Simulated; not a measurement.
**NiAuO2: convergence with k mesh**

The system is NiAuO2.

```
Au Ni O
1.0
     1.47713    0.85282    6.03535
    -1.47713    0.85282    6.03535
     0.00000   -1.70564    6.03535
Au Ni O
1 1 2
Direct
  0.00000 0.00000 0.00000
  0.50000 0.50000 0.50000
  0.11233 0.11233 0.11233
  0.88767 0.88767 0.88767
```

The cell comes from a database or a generator and needn't be the stable form of this composition.

- Program: an electronic-structure code
- Task: convergence study
- Functional: PBEsol
- Potentials or basis: built-in PAW
- Cutoff: 420 eV (not typed: the program's choice for these potentials)
- k mesh: 3 × 3 × 3
- Occupations: cold, width 0.1 eV
- Spin: non-collinear spin, ferromagnetic start, spin-orbit coupling
- Starting moments: [[0.0, 0.0, 0.0], [0.577, 0.577, 0.577], [0.0, 0.0, 0.0], [0.0, 0.0, 0.0]] μB

These are the settings of the first run; the series varies k mesh, with any setting tied to it.

Hardware: 2 threads of Intel(R) Xeon(R) Platinum 8488C (Sapphire Rapids), with other jobs on the host.

**Question.** The values tried are 3 × 3 × 3, 4 × 4 × 4, 5 × 5 × 5, 6 × 6 × 6, 8 × 8 × 8, 9 × 9 × 9, 12 × 12 × 12, 14 × 14 × 14, loosest first. From which on does the energy stay within 1 meV/atom of the tightest run that finished?

**Answer.** From 9 × 9 × 9 on.

```tsv
k mesh	energy less the tightest run, at zero smearing (meV/atom)	pressure (GPa)	largest force (eV/Å)	absolute moment (μB)	SCF cycles	CPU time (s)	peak memory (GiB)
3 × 3 × 3	-99.12	-7.70	0.451	0.63	34	35	0.6
4 × 4 × 4	20.61	-2.87	0.408	1.08	26	47	0.67
5 × 5 × 5	-11.22	-5.21	0.280	1.03	29	100	0.75
6 × 6 × 6	4.60	-4.14	0.368	0.96	23	120	0.89
8 × 8 × 8	1.50	-4.35	0.319	1.05	26	310	1.4
9 × 9 × 9	-0.32	-4.51	0.293	1.07	32	550	1.7
12 × 12 × 12	0.00	-4.45	0.312	1.04	21	890	3.3
14 × 14 × 14	timed out after 340 s	-	-	-	-	-	-
```

Against the tightest run, the pressure stays within 0.1 GPa from 9 × 9 × 9 on. Not settled before the last step: the largest force (to 0.005 eV/Å), the absolute moment (to 0.02 μB). Meshes of other sizes hit other points, so gaps and Fermi surfaces needn't settle smoothly. The tightest run that finished is the yardstick and may itself not be fully converged.

Caveat, for the tightest run too: the pressure holds a Pulay correction of +0.6 GPa for the finite cutoff; a cell with one magnetic atom can't hold antiferromagnetic order, which such compounds often take; semilocal functionals often make such compounds metallic where correlation or magnetic order opens a gap, which also shifts bond lengths; the PAW data sets come from PBE, with cores solved anew for the run's functional, which leaves a small shift of forces and pressure; the thresholds are loose for stress.
